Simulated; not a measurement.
# AlIn2N3: interstitial O, part 2 of 4

Aim: put interstitial O into a supercell of AlIn2N3 (Cmc2_1 host), relax it, and see where its spin, its levels and any extra charge sit.

DFT PBE, scalar-relativistic, plane waves, PAW. Earlier steps stand in the parts before.

## (4) The neutral defect

Input file input.yaml:

```yaml
crystal:
  lattice:
    - [5.148102, 2.962873, 5.500038]
    - [5.148102, -2.962873, -5.500038]
    - [-5.148102, 8.888619, -5.500038]
  atoms:
    - { symbol: Al, position: [0.8265892371, 0.0033442296, 0.8301395462] }
    - { symbol: Al, position: [0.0793809153, 0.5046774952, 0.5842991143] }
    - { symbol: Al, position: [0.3265147119, 0.0039660504, 0.3307201576] }
    - { symbol: Al, position: [0.5890044364, 0.496444941, 0.0855928063] }
    - { symbol: Al, position: [0.5389646692, 0.2498860663, 0.7890986931] }
    - { symbol: Al, position: [0.0435676288, 0.2519595507, 0.2958247934], spin: 0.2 }
    - { symbol: Al, position: [0.7951689947, 0.7553900718, 0.5508412112] }
    - { symbol: Al, position: [0.2951215368, 0.7511886294, 0.0465486314] }
    - { symbol: In, position: [0.7481019304, 0.168192729, 0.590093244] }
    - { symbol: In, position: [0.4986507517, 0.6636879561, 0.8411990037] }
    - { symbol: In, position: [0.2415857771, 0.1621867718, 0.0867401761] }
    - { symbol: In, position: [0.9954172663, 0.6689871878, 0.3439468025] }
    - { symbol: In, position: [0.1772975998, 0.3423681846, 0.8412057772] }
    - { symbol: In, position: [0.4215899826, 0.8417450025, 0.5900645523] }
    - { symbol: In, position: [0.6750871182, 0.3479260168, 0.3439592091] }
    - { symbol: In, position: [0.9244137904, 0.8451206447, 0.0866810139] }
    - { symbol: In, position: [0.8745460339, 0.5916115289, 0.7899589225] }
    - { symbol: In, position: [0.1212550324, 0.0929256638, 0.5387416699] }
    - { symbol: In, position: [0.3755920743, 0.6002402171, 0.2934700105] }
    - { symbol: In, position: [0.6234415375, 0.0946275856, 0.0368683615], spin: 0.2 }
    - { symbol: In, position: [0.198113615, 0.9151644644, 0.7899752444] }
    - { symbol: In, position: [0.4456035203, 0.4171729787, 0.5387030473] }
    - { symbol: In, position: [0.6928620894, 0.9174875665, 0.293544367] }
    - { symbol: In, position: [0.9419340906, 0.4132266395, 0.0367834874], spin: 0.2 }
    - { symbol: "N", position: [0.3397882415, 0.9557417613, 0.9934663594] }
    - { symbol: "N", position: [0.588343381, 0.4556145501, 0.7395172572] }
    - { symbol: "N", position: [0.8381752158, 0.956578331, 0.4944154821] }
    - { symbol: "N", position: [0.0956946357, 0.4532024464, 0.2397900772], spin: 0.2 }
    - { symbol: "N", position: [0.0374844902, 0.6534973928, 0.9934401061] }
    - { symbol: "N", position: [0.2836606717, 0.1509425197, 0.7395499292] }
    - { symbol: "N", position: [0.5375059747, 0.6559910882, 0.4944046295] }
    - { symbol: "N", position: [0.786389904, 0.1434200587, 0.2397836511], spin: 0.2 }
    - { symbol: "N", position: [0.9834393159, 0.4031564597, 0.6891434296] }
    - { symbol: "N", position: [0.7296200569, 0.9040564897, 0.9351928886] }
    - { symbol: "N", position: [0.4651674858, 0.4045134571, 0.1866370865] }
    - { symbol: "N", position: [0.2305504721, 0.9042406638, 0.4368215797] }
    - { symbol: "N", position: [0.0309875294, 0.2053820434, 0.9352416491] }
    - { symbol: "N", position: [0.2857442401, 0.7054619779, 0.6891434867] }
    - { symbol: "N", position: [0.5323819878, 0.205983256, 0.4368147257] }
    - { symbol: "N", position: [0.7818000043, 0.7215721247, 0.1865037536] }
    - { symbol: "N", position: [0.6431533143, 0.3234939829, 0.9668384195], spin: 0.2 }
    - { symbol: "N", position: [0.1487362991, 0.3298668384, 0.4788583212] }
    - { symbol: "N", position: [0.9022839001, 0.8302693101, 0.732778875] }
    - { symbol: "N", position: [0.3988195007, 0.8307791849, 0.2299581682] }
    - { symbol: "N", position: [0.6434274675, 0.0768286771, 0.7205299079] }
    - { symbol: "N", position: [0.399801014, 0.5772527508, 0.9772643338] }
    - { symbol: "N", position: [0.1448711433, 0.0786237686, 0.2236092078] }
    - { symbol: "N", position: [0.898540879, 0.584243157, 0.4830907622] }
    - { symbol: O, position: [0.7767624056, 0.4344017414, 0.211338607], spin: 0.2 }
magnetization:
  spin_polarized: true
basis:
  ecutwfc: 420
  fft_grid_basis: typed
kpoints:
  mp_grid: { grid: [2, 2, 2] }
hamiltonian:
  xc: pbe
  pseudopotentials: { kind: paw }
scf:
  occupations: { method: gaussian, width: 0.05 }
output:
  forces: true
  stress: false
  eigenvalues: true
  bader: true
  write_density: true
  volumetric_format: npy
  populations: true
```

Command:

```
> dft run input.yaml --threads 4 --pin off --max-ram 10240MiB --backend cpu --events-out ev --progress --plain --runs-dir out
```

Log:

```text
Warning: RAYON_NUM_THREADS=4 ignored (pool sized by the plan → 4); use --threads N
Engine: dft, x86_64-unknown-linux-gnu
Pseudopotentials: kind: paw
Pseudopotential: Al, paw, valence charge 3, recommended cutoff 420 eV (normal), Al.paw
Pseudopotential: In, paw, valence charge 13, recommended cutoff 420 eV (normal), In.paw
Pseudopotential: N, paw, valence charge 5, recommended cutoff 420 eV (normal), N.paw
Pseudopotential: O, paw, valence charge 6, recommended cutoff 420 eV (normal), O.paw
Functional definition: PBE
  parameter kappa = 0.804
  parameter beta = 0.06672455060314922
  exchange = pbe_x(kappa = kappa, mu = beta*pi^2/3)
  correlation = pbe_c(beta = beta)
Crystal: 49 atoms, lattice volume = 671.144 Å³
Basis set: ecut = 420 eV, 13103 PW (Γ), exchange–correlation on 120×120×160 points (8 copies of the dense FFT grid, shifted against one another)
Bands: 229, of which v1, the nominal top of the filled ones, is band 179 counted from 1 (178 counted from 0)
Symmetry: 1 space group operations
Space group: P1 (ITA 1), of the structure as read, at distance tolerance 8.8e-5 Å
Magnetic group: BNS 1.1 (UNI 1), of the structure as read, at distance tolerance 8.8e-5 Å
k-points: 8
Non-local potential: Al, projectors of the file, l = 0: 2, l = 1: 2, l = 2: 1
Non-local potential: In, projectors of the file, l = 0: 2, l = 1: 2, l = 2: 2, l = 3: 2
Non-local potential: N, projectors of the file, l = 0: 2, l = 1: 2, l = 2: 1
Non-local potential: O, projectors of the file, l = 0: 2, l = 1: 2, l = 2: 1
PAW form: soft (Blöchl's): semilocal exchange-correlation on the pseudo side does not see the compensation charge
PAW one-centre angular grid: Al, 110 points (default); XC on 64 Gauss nodes
PAW one-centre angular grid: In, 590 points (default); XC on 64 Gauss nodes
PAW one-centre angular grid: N, 110 points (default); XC on 64 Gauss nodes
PAW one-centre angular grid: O, 110 points (default); XC on 64 Gauss nodes
Initial density: superposition of atomic densities (chi_scale 0.1, normalization cell, long waves kept (reshape's long-wave potential 0.43 eV rms))
Starting moments: Σ|m| = 1.4 μB on 7 of 49 sites
Initial wavefunctions: pseudopotential atomic-orbital guess
Functional: x = pbe(κ = 0.804, μ = 0.2195149727645171), c = pbe(β = 0.06672455060314922)
SCF iter   1: F=—  HF=-103683.237724 eV  |F-HF|=—  |Δ(HF+E_count)|=         —  Δρ=5.43e-2 (↑5.12e-2 ↓5.43e-2)  dr2=1.08e2  dr2_m=1.22e-1  M=0.539 μB ∫|m|=0.644 μB  β_m=0.30  ethr=3.10e-3  ⟨swp⟩=6.0  Hψ=13799  notcnv=0  defer=71
preconditioner: auto → Kerker (q_TF=auto, 2.457 Å⁻¹)  [metal: Δε(μ)=0.026 eV  Ē_g=14.854 eV  σ=0.050 eV  W_gap=0.28  n_scr=172 (ndim 8)  ℏωp=27.1 eV  f_vac=0.000  D(μ)=7.64/eV (n_scr^D=32)]
spin=Collinear: Kerker preconditioning applied to the charge; magnetization (m = ρ↑ − ρ↓) channel mixes plain (no charge-response kernel on spin).
SCF iter   2: F=—  HF=-103668.250972 eV  |F-HF|=—  |Δ(HF+E_count)|=    1.50e1  Δρ=2.85e-2 (↑2.71e-2 ↓2.85e-2)  dr2=2.65e1  dr2_m=8.32e-2  M=0.000 μB ∫|m|=0.266 μB  β_m=0.30  ethr=3.10e-3  ⟨swp⟩=3.6  Hψ=7243  notcnv=0  defer=700
preconditioner: auto → Resta (q_TF=auto, 2.457 Å⁻¹)  ε∞=4.4  [insulator: Δε(μ)=0.385 eV  Ē_g=14.766 eV  σ=0.050 eV  W_gap=1.00  n_scr=172 (ndim 8)  ℏωp=27.1 eV  f_vac=0.000  D(μ)=0.00/eV (n_scr^D=0)  ε∞_Penn≈4.4]
spin=Collinear: Resta preconditioning applied to the charge; magnetization (m = ρ↑ − ρ↓) channel mixes plain (no charge-response kernel on spin).
[... 6 lines left out ...]
spin-set hold released at iteration 7 (site moments contracting): the magnetisation degrees of freedom join the quasi-Newton model from the next iteration; the mixer history was flushed
[... 7 lines left out ...]
SCF iter  15: F=—  HF=-103661.729618 eV  |F-HF|=—  |Δ(HF+E_count)|=   8.55e-8  Δρ=1.96e-6 (↑1.73e-6 ↓1.96e-6)  dr2=4.62e-8  dr2_m=1.26e-8  M=-0.000 μB ∫|m|=0.000 μB  β_m=0.74  ethr=2.79e-11  ⟨swp⟩=13.0  Hψ=19870  notcnv=0
SCF iter  16: F=—  HF=-103661.729618 eV  |F-HF|=—  |Δ(HF+E_count)|=   1.69e-8  Δρ=6.49e-7 (↑6.49e-7 ↓5.94e-7)  dr2=6.40e-9  dr2_m=1.00e-9  M=-0.000 μB ∫|m|=0.000 μB  β_m=0.69  ethr=1.29e-11  ⟨swp⟩=3.0  Hψ=9456  notcnv=0
SCF iter  17: F=-103661.729618 eV  HF=-103661.729618 eV  |F-HF|=1.63e-9  |Δ(HF+E_count)|=  4.22e-10  Δρ=3.35e-7 (↑3.22e-7 ↓3.35e-7)  dr2=2.11e-9  dr2_m=2.38e-10  M=-0.000 μB ∫|m|=0.000 μB  ethr=1.79e-12  ⟨swp⟩=2.6  Hψ=6826  notcnv=0
SCF 1 converged in 17 iterations: F = -103661.729618 eV  dr2 = 2.11e-9
WARN: the starting moments were not kept: the SCF closed with an absolute magnetisation of 3.1e-5 μB, where they sum to 1.4 μB in size (7 sites). That is at most 0.1 of that sum. Measured as dr2_m measures the in/out step, that magnetisation stands 1.8e-10 eV from none, at or under the dr2_threshold of 1.0e-7 eV: it is no larger than a step whose dr2_m would equal this threshold. The system may hold no moment; this SCF shows only that its start led to no more than that. To try another start: raise the starting moments (crystal.atoms[].spin, magnetization.per_species, magnetization.initial_magnetization, or on a non-collinear deck that types none of these the spinor_matrix: blocks that start its atoms; where the total moment is fixed, keep their sum and leave initial_magnetization as it is; typed ones take the place of any that the run laid by itself, positive ones on a crystal's lanthanoids without a Hubbard term where scf.initial_density.shell_occupations: [] is typed) or, if the notice of its spin-set hold's release reads "site moments contracting" or "site moments show no strong build", lengthen the hold (scf.mixing.spin_hold: { on: { confirm: 4 } }). Each may lead to a state that holds a moment. A second SCF, from the converged charge density, with the starting moments and any scf.initial_density.shell_occupations laid on it anew, would have followed, and was not run: the deck does not ask for one (magnetization.retry_lost_moments is false, the default). To let it run, set magnetization.retry_lost_moments: true and run the deck again, where that key's refused combinations let it; where memory then withholds it, that run's warning says so.
SCF converged after 17 iterations
Magnetization: -0.0000 μB (179.0000 up, 179.0000 down)
Absolute magnetization: 0.0000 μB (∫|ρ↑−ρ↓|, with the PAW one-centre terms)
Spin contamination: 0.0000 ħ² per cell (⟨S²⟩ above its minimum at these occupations)
Per-site moments (μB) at R_I (Å): [(-2.0457210541350982e-8, 0.7837763780212397), (-2.9403174718529074e-8, 0.778238708270028), (-4.20656430401569e-8, 0.7829235333394537), (8.60203507311816e-8, 0.8003842903208933), (1.4015961862036447e-8, 0.7656913344983921), (1.1159366422862919e-7, 0.7881040237395551), (-2.4348034524628545e-8, 0.7813985027200824), (-2.1648044910880266e-8, 0.7892474118322744), (2.1500417219556543e-9, 0.8946817028714854), (3.082178001048048e-9, 0.8989620981434839), (4.828044691118383e-9, 0.8913393914752101), (-8.849064464962168e-8, 0.8916465078376847), (2.993366574693966e-9, 0.8990110994373006), (2.2681763858873285e-9, 0.8947153110163946), (-8.994286369983683e-8, 0.891750056208361), (5.793151777229913e-9, 0.8912039101616381), (-8.478382162559983e-10, 0.900162556778116), (-6.103338574711255e-9, 0.8920968784192181), (-3.028470322848325e-8, 0.8885810029457444), (1.0702433319835146e-8, 0.9022575968904472), (-9.918489087170157e-10, 0.9001604236505817), (-6.358410752801157e-9, 0.8920664316335816), (-2.8530712050416275e-8, 0.8881660942138491), (1.1109902804158502e-8, 0.9022147361490237), (3.2162818997270023e-7, 0.7892831013077999), (1.8468449147434017e-10, 0.7850926962450164), (2.828975435113507e-7, 0.788046551808161), (-8.139255453261207e-8, 0.7915951672143801), (3.2440906959361926e-7, 0.7892474118322744), (7.524312498859409e-10, 0.7850901202281921), (2.791419229295773e-7, 0.788173928815709), (-2.624477723998197e-9, 0.7915074390755832), (-9.919893553107501e-9, 0.7848051094794493), (3.8141436060184614e-7, 0.7837763780212397), (-9.21047115773576e-7, 0.8083944884368536), (3.2406566494708614e-8, 0.7871330546134204), (3.8990007835709886e-7, 0.7839360435163458), (-1.1963591645440155e-8, 0.7847991697181865), (3.726011558238688e-8, 0.7871088097979847), (-1.0336057592235896e-6, 0.8085811797885266), (-1.1825700775464323e-6, 0.7656913344983921), (1.5049781220474378e-7, 0.7881040237395551), (7.814063534200575e-8, 0.7838826244562646), (2.777665304886897e-7, 0.7886291490796187), (3.142547984790009e-9, 0.7894985791352357), (-2.185736090034788e-7, 0.794026779489929), (4.595513404129136e-7, 0.7829235333394537), (3.087221947787125e-7, 0.778238708270028), (-7.313823553504665e-8, 0.8164060975269753)]
Free energy (F): -103661.729618 eV
Harris-Foulkes:  -103661.729618 eV  (|F-HF|=1.63e-9)
Internal energy: -103661.729618 eV  (E = F + TS)
E sigma→0 (E₀):  -103661.729618 eV
Entropy (-TS):   -0.000000 eV (-0.000 meV/atom)
Fermi energy:    8.973271 eV
--- Per-component energies (eV) ---
  E_band       = 29.056651
  E_kinetic    = 7402.706694
  E_local      = -23508.559156  (includes V_loc(G=0)·N_el)
  E_nonlocal   = 7131.023238
  E_hartree    = 9097.306333
  E_xc         = -5270.600487
  E_vxc        = -3741.109375  (∫ρ·V_xc dr)
  E_paw        = -73477.994056  (= ΣΔE_a)
  E_vpaw       = -5449.623975  (= ΣTr[D̂ρ^β])
  E_aug_tail   = 0.004970  (compensation charges beyond the density's cutoff)
  E_ewald      = -25035.617154
  E_smearing   = -0.000000  (= −TS)
  E_closure    = 0.000000  (closes the sum)
  Σ components = -103661.729618   (vs F -103661.729618, Δ=0.00e0)
--- Forces (eV/Å), atoms counted from 1 ---
  atom   1  Al     0.00180935     0.00971978    -0.00135721
  atom   2  Al     0.00233910     0.01713047     0.01754712
  atom   3  Al    -0.00162047    -0.01669950     0.00847607
  atom   4  Al    -0.00028722     0.01183119    -0.03455145
  atom   5  Al    -0.00044772    -0.02158995     0.01806399
  atom   6  Al     0.00463375    -0.00254418     0.02821835
  atom   7  Al    -0.00517003     0.00147141    -0.02598143
  atom   8  Al     0.00122056     0.00189242     0.00433771
  atom   9  In    -0.00109355     0.00090579    -0.00383339
  atom  10  In     0.00260921     0.00330235    -0.00516177
  atom  11  In    -0.00838986    -0.00070124    -0.00886715
  atom  12  In     0.03143467    -0.00416456     0.02182994
  atom  13  In    -0.00470447     0.00611707    -0.00376927
  atom  14  In    -0.00073506     0.00112904    -0.00081290
  atom  15  In    -0.02956402    -0.01555825     0.00413576
  atom  16  In     0.00830450     0.00241686    -0.00658245
  atom  17  In     0.00136885     0.00429211    -0.00546920
  atom  18  In     0.00092658     0.00805491     0.00158435
  atom  19  In     0.00245803    -0.00607691     0.01687116
  atom  20  In    -0.01389939     0.00837283     0.01358803
  atom  21  In     0.00015224     0.00612300    -0.00548360
  atom  22  In     0.00226270     0.00382889    -0.00210317
  atom  23  In    -0.00848285    -0.01120826     0.01154370
  atom  24  In     0.01517075     0.01910558     0.01492671
  atom  25  N      0.00358741    -0.00539534     0.00367505
  atom  26  N     -0.00383987     0.00113891     0.00087668
  atom  27  N     -0.00218081     0.00098366    -0.00085488
  atom  28  N      0.01692576     0.00382369    -0.00525685
  atom  29  N     -0.00367325    -0.00592122     0.00334183
  atom  30  N      0.00442352    -0.00070545     0.00150545
  atom  31  N      0.00448494     0.00033031     0.00084484
  atom  32  N     -0.00383256    -0.00168122    -0.01674446
  atom  33  N      0.00087943    -0.00900930     0.00006080
  atom  34  N      0.00087289    -0.00885793     0.00051517
  atom  35  N     -0.01039631     0.01000290    -0.01595499
  atom  36  N     -0.01095211     0.00197041    -0.00152992
  atom  37  N     -0.00244821    -0.01118755     0.00199878
  atom  38  N     -0.00206756    -0.00775864    -0.00121009
  atom  39  N      0.01042688     0.00509382     0.00276222
  atom  40  N     -0.00306382     0.01801595     0.00169852
  atom  41  N     -0.00284698     0.01027972     0.00052221
  atom  42  N      0.00015682     0.00271494    -0.01216051
  atom  43  N     -0.00053561    -0.01651699     0.01398486
  atom  44  N      0.00150961     0.01343121    -0.01179347
  atom  45  N      0.00162437    -0.00552738    -0.00313109
  atom  46  N     -0.00026310     0.01832884     0.01908276
  atom  47  N     -0.00070967     0.01509554    -0.01356030
  atom  48  N      0.00153393    -0.00993310     0.00473645
  atom  49  O      0.00009446    -0.04586211    -0.03055878
  max |Σ_I F_I| component: 5.79e-6 eV/Å
--- Band table (eV; the first three rows and the last of 16) ---
[... 4 lines left out ...]
--- Löwdin populations: 49 sites ---
  site symbol       q [e]    m [muB]
     0     Al      1.9590    -0.0000
     1     Al      1.9680    -0.0000
     2     Al      1.9578    -0.0000
     3     Al      1.9531     0.0000
     4     Al      1.9613     0.0000
     5     Al      1.9532     0.0000
     6     Al      1.9627    -0.0000
     7     Al      1.9612    -0.0000
     8     In     12.0964    -0.0000
     9     In     12.1010    -0.0000
    10     In     12.0991    -0.0000
    11     In     12.0386     0.0000
    12     In     12.1012    -0.0000
    13     In     12.0963    -0.0000
    14     In     12.0386     0.0000
    15     In     12.0988    -0.0000
    16     In     12.0965    -0.0000
    17     In     12.0993    -0.0000
    18     In     12.0964    -0.0000
    19     In     12.0811     0.0000
    20     In     12.0965    -0.0000
    21     In     12.0992    -0.0000
    22     In     12.0958    -0.0000
    23     In     12.0813     0.0000
    24      N      5.8812     0.0000
    25      N      5.8851    -0.0000
    26      N      5.8862     0.0000
    27      N      5.8002    -0.0000
    28      N      5.8812     0.0000
    29      N      5.8851    -0.0000
    30      N      5.8861     0.0000
    31      N      5.8007    -0.0000
    32      N      5.8857    -0.0000
    33      N      5.8860     0.0000
    34      N      5.7896    -0.0000
    35      N      5.8772    -0.0000
    36      N      5.8860     0.0000
    37      N      5.8858    -0.0000
    38      N      5.8772    -0.0000
    39      N      5.7896    -0.0000
    40      N      5.9118    -0.0000
    41      N      5.9187     0.0000
    42      N      5.9263     0.0000
    43      N      5.9266     0.0000
    44      N      5.9253    -0.0000
    45      N      5.9008    -0.0000
    46      N      5.9302     0.0000
    47      N      5.9390     0.0000
    48      O      6.5552     0.0000
  spilling = 0.003326 (of n_electrons = 358.000000)
--- Bader charges: 49 sites ---
  site symbol  charge [e]  shift [e]    m [muB]
     0     Al      2.4263     0.0012     0.0000
     1     Al      2.4253     0.0012     0.0000
     2     Al      2.4264     0.0012     0.0000
     3     Al      2.4463     0.0012     0.0000
     4     Al      2.4286     0.0013     0.0000
     5     Al      2.4240     0.0011     0.0000
     6     Al      2.4271     0.0012     0.0000
     7     Al      2.4219     0.0011     0.0000
     8     In      1.4460     0.0008     0.0000
     9     In      1.4416     0.0006     0.0000
    10     In      1.4469     0.0009     0.0000
    11     In      1.5292     0.0001     0.0000
    12     In      1.4415     0.0006     0.0000
    13     In      1.4462     0.0008     0.0000
    14     In      1.5292     0.0001     0.0000
    15     In      1.4472     0.0009     0.0000
    16     In      1.4444     0.0006     0.0000
    17     In      1.4422     0.0007     0.0000
    18     In      1.4441     0.0012     0.0000
    19     In      1.4669     0.0004     0.0000
    20     In      1.4445     0.0006     0.0000
    21     In      1.4423     0.0007     0.0000
    22     In      1.4449     0.0012     0.0000
    23     In      1.4667     0.0005     0.0000
    24      N     -1.6900     0.0002     0.0000
    25      N     -1.6940     0.0003     0.0000
    26      N     -1.6927     0.0004     0.0000
    27      N     -1.5536     0.0003     0.0000
    28      N     -1.6900     0.0002     0.0000
    29      N     -1.6941     0.0003     0.0000
    30      N     -1.6926     0.0004     0.0000
    31      N     -1.5542     0.0002     0.0000
    32      N     -1.6954     0.0002     0.0000
    33      N     -1.6935     0.0003     0.0000
    34      N     -1.5096     0.0001     0.0000
    35      N     -1.6775     0.0002     0.0000
    36      N     -1.6936     0.0003     0.0000
    37      N     -1.6954     0.0002     0.0000
    38      N     -1.6775     0.0002     0.0000
    39      N     -1.5095     0.0002     0.0000
    40      N     -1.8806     0.0005     0.0000
    41      N     -1.9183     0.0003     0.0000
    42      N     -1.9229     0.0003     0.0000
    43      N     -1.9124     0.0001     0.0000
    44      N     -1.9171     0.0000     0.0000
    45      N     -1.8779     0.0002     0.0000
    46      N     -1.9264     0.0001     0.0000
    47      N     -1.9476     0.0006     0.0000
    48      O     -1.0329     0.0001     0.0000
  estimated error of the sums over rays = 5.8e-4 e
```

It took 1.9 min on 4 threads of AMD EPYC 9R45 (Zen 5), shared host; peak memory 4.2 GiB.

Density of the defect cell less that of the perfect one in a lattice plane of the grid's cell (edges 8.10 and 11.65 Å, at 0.330 of the third edge), which holds In and N.

Ten even steps from ' ' (-0.68 e/Å³) to '@' (0.69 e/Å³):
```
======++++++++++++**%%%%++++++++
======****++++++++**##++++++++++
====  @@@@++====++++++++========
==--  **++======================
++====++++========++++++======++
**++++========++++++++++======++
++++++========++++++++========++
++++============================
================================
==========++++**++======++++====
++++++++++++++++======++++++++==
++++++++++++++======++##**++====
==++++++==============**++======
====++++======++==--  ..========
==++++++++++++++======++****++==
++++++++++++++**--==++##@@##++==
++++++++==++**++--==++##%%**++==
==========++++======++++++++====
++==================--::--==++++
++========++========....==++%%##
```
Columns run along the first of these edges and rows up along the second, over one cell in 16 and 20 even steps from the bottom left corner. Atoms in the plane (fractional): In at (0.18, 0.84), In at (0.68, 0.34), N at (0.64, 0.97), N at (0.15, 0.48).

(Continued in part 3 of 4.)
